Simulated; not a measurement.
# The cluster PAu₄−: structure and electronic state

Aim: characterise the cluster PAu₄− as a singlet: its structure, frontier levels and distribution of charge.

Method: RKS PBE0-D4/def2-TZVPD; program: unnamed code, Gaussian basis.

Levels to be run: a search for the lowest solution at PBE0-D4/def2-SVP; a single point at PBE0-D4/def2-TZVPD.

3 further runs of the same task are left out: 3 set aside as unsound or not needed. Runs told in other sessions of the task aren't counted.

## (1) The relaxed structure

The singlet was relaxed beforehand with B3LYP-D4/def2-SVPD. At that level it is the lowest of the isomers that a small search found.

5 atoms, charge -1, spin multiplicity 1.

Atoms are counted from 1 here; the program's logs count them from 0.

Bond lengths: P1–Au3 2.325 Å, P1–Au4 2.325 Å, P1–Au5 2.331 Å, Au2–Au5 2.647 Å. Angles: Au3–P1–Au4 92.7°, Au3–P1–Au5 96.8°, Au4–P1–Au5 96.8°, P1–Au5–Au2 175.0°.

As a file:

```
P    -0.64537   -1.11458    0.71239
Au    1.66722    3.28175    0.45846
Au   -2.21984   -0.77639   -0.96432
Au    0.75541   -2.32583   -0.69311
Au    0.44259    0.93505    0.48658
```

Au takes a core potential in the def2 sets. No spin-orbit coupling is included. The ion is computed in the gas phase, without counter-ions or solvent.

Bonds by kind at the end (by distance):

| bond | count | shortest (Å) | longest (Å) |
| --- | --- | --- | --- |
| Au–P | 3 | 2.325 | 2.331 |
| Au–Au | 1 | 2.647 | 2.647 |

## (2) Searching for the lowest solution, PBE0-D4/def2-SVP

start.molden holds the orbitals of an earlier run on this state, given as this run's starting guess.

in.yaml

```yaml
crystal:
  periodic: [false, false, false]
  atoms:
    - {symbol: P, position_ang: [-0.645367, -1.114585, 0.712393]}
    - {symbol: Au, position_ang: [1.667218, 3.281751, 0.458458]}
    - {symbol: Au, position_ang: [-2.219841, -0.776391, -0.964324]}
    - {symbol: Au, position_ang: [0.755413, -2.325827, -0.693108]}
    - {symbol: Au, position_ang: [0.442587, 0.935052, 0.486581]}
basis:
  gaussian: {orbitals: def2-SVP, initial_orbitals: start.molden}
total_charge: -1
hamiltonian: {xc: pbe0, dispersion: d4}
output: {orbitals: {seedname: orbitals}}
```

Command:

```sh
> dft run in.yaml --threads 4 --pin off --events-out ev --progress --plain --max-ram 4787MiB
```

Standard output:

```text
Functional definition: PBE0
  name "PBE0"
  cite "Adamo & Barone, J. Chem. Phys. 110, 6158 (1999) doi:10.1063/1.478522"
  cite "Perdew, Burke & Ernzerhof, Phys. Rev. Lett. 77, 3865 (1996) doi:10.1103/PhysRevLett.77.3865"
  parent pbe
  parameter a = 0.25
  parameter kappa = 0.804
  parameter beta = 0.06672455060314922
  exchange = (1 - a)*pbe_x(kappa = kappa, mu = beta*pi^2/3) + a*exact_x
  correlation = pbe_c(beta = beta)
1462 factors; integrals over basis functions are off by at most 3.7e-4 eV
mean field evaluation 1: about -24053.3724 eV, gradient 1.6e2 eV
mean field evaluation 2: about -24058.8148 eV, gradient 1.1e1 eV
mean field evaluation 4: about -24060.6785 eV, gradient 9.9e-2 eV
mean field evaluation 8: about -24060.8855 eV, gradient 2.7e-5 eV
mean field evaluation 16: about -24060.8801 eV, gradient 1.1e0 eV
mean field -24060.88550349 eV, -884.2212331992 hartree, gradient 4.4e-5 eV, S^2 0.000000; 1 other end points of the search recorded, 0 dependent functions left out
reference -24060.88553541 eV, -884.2212343723 hartree; 46, 46 occupied and 100, 100 virtual orbitals, 1462 factors
Total energy: -24061.18909923 eV, -884.2323901370 hartree
```

Wall time 4.9 s (4 threads of Arm Neoverse V2, shared host).

Report: HOMO -1.86 eV, LUMO 0.91 eV.

## (3) Single point, PBE0-D4/def2-TZVPD

in.yaml, as its differences from that of step 2:

```diff
@@ -9,5 +9,6 @@
 basis:
-  gaussian: {orbitals: def2-SVP, initial_orbitals: start.molden}
+  gaussian: {orbitals: def2-TZVPD, initial_orbitals: start.molden}
 total_charge: -1
 hamiltonian: {xc: pbe0, dispersion: d4}
+scf: {omitted_lower_state_checks: [starts]}
 output: {orbitals: {seedname: orbitals}}
```

Launched as before.

Standard output:

```text
Functional definition: PBE0
  name "PBE0"
  cite "Adamo & Barone, J. Chem. Phys. 110, 6158 (1999) doi:10.1063/1.478522"
  cite "Perdew, Burke & Ernzerhof, Phys. Rev. Lett. 77, 3865 (1996) doi:10.1103/PhysRevLett.77.3865"
  parent pbe
  parameter a = 0.25
  parameter kappa = 0.804
  parameter beta = 0.06672455060314922
  exchange = (1 - a)*pbe_x(kappa = kappa, mu = beta*pi^2/3) + a*exact_x
  correlation = pbe_c(beta = beta)
these checks for a lower state are left out or cut short: starts
1936 factors; their error is unknown
mean field evaluation 1: about -24063.7960 eV, gradient 7.9e1 eV
mean field evaluation 2: about -24064.8139 eV, gradient 1.8e0 eV
mean field evaluation 4: about -24065.0021 eV, gradient 1.5e-1 eV
mean field -24065.00213892 eV, -884.3725167611 hartree, gradient 7.4e-5 eV, S^2 0.000000; 0 other end points of the search recorded, 0 dependent functions left out
reference -24065.00217161 eV, -884.3725179625 hartree; 46, 46 occupied and 169, 169 virtual orbitals, 1936 factors
Total energy: -24065.30573544 eV, -884.3836737273 hartree
Checks for a lower state left out: starts
```

It took 6 s on 4 threads of Arm Neoverse V2, shared host; peak memory 0.89 GiB.

Report: HOMO -1.92 eV, LUMO 0.83 eV.

Mulliken charges, from this run's orbitals:

| atom | value (e) |
| --- | --- |
| P1 | -0.12 |
| Au2 | -0.29 |
| Au3 | -0.17 |
| Au4 | -0.17 |
| Au5 | -0.25 |

Largest Mayer bond orders: P1–Au3 1.13; P1–Au4 1.13; P1–Au5 0.87; Au2–Au5 0.77; Au3–Au4 0.21; P1–Au2 0.17.

## (4) Summary of results

| quantity | value |
| --- | --- |
| point group | Cs |
| commonest bond | Au–P, 3 of mean length 2.327 Å |
| HOMO, LUMO at PBE0-D4/def2-TZVPD | -1.92, 0.83 eV |

**Reading.** No usable vibrations, so a minimum isn't proven. Whether this spin is the lowest isn't tested here.
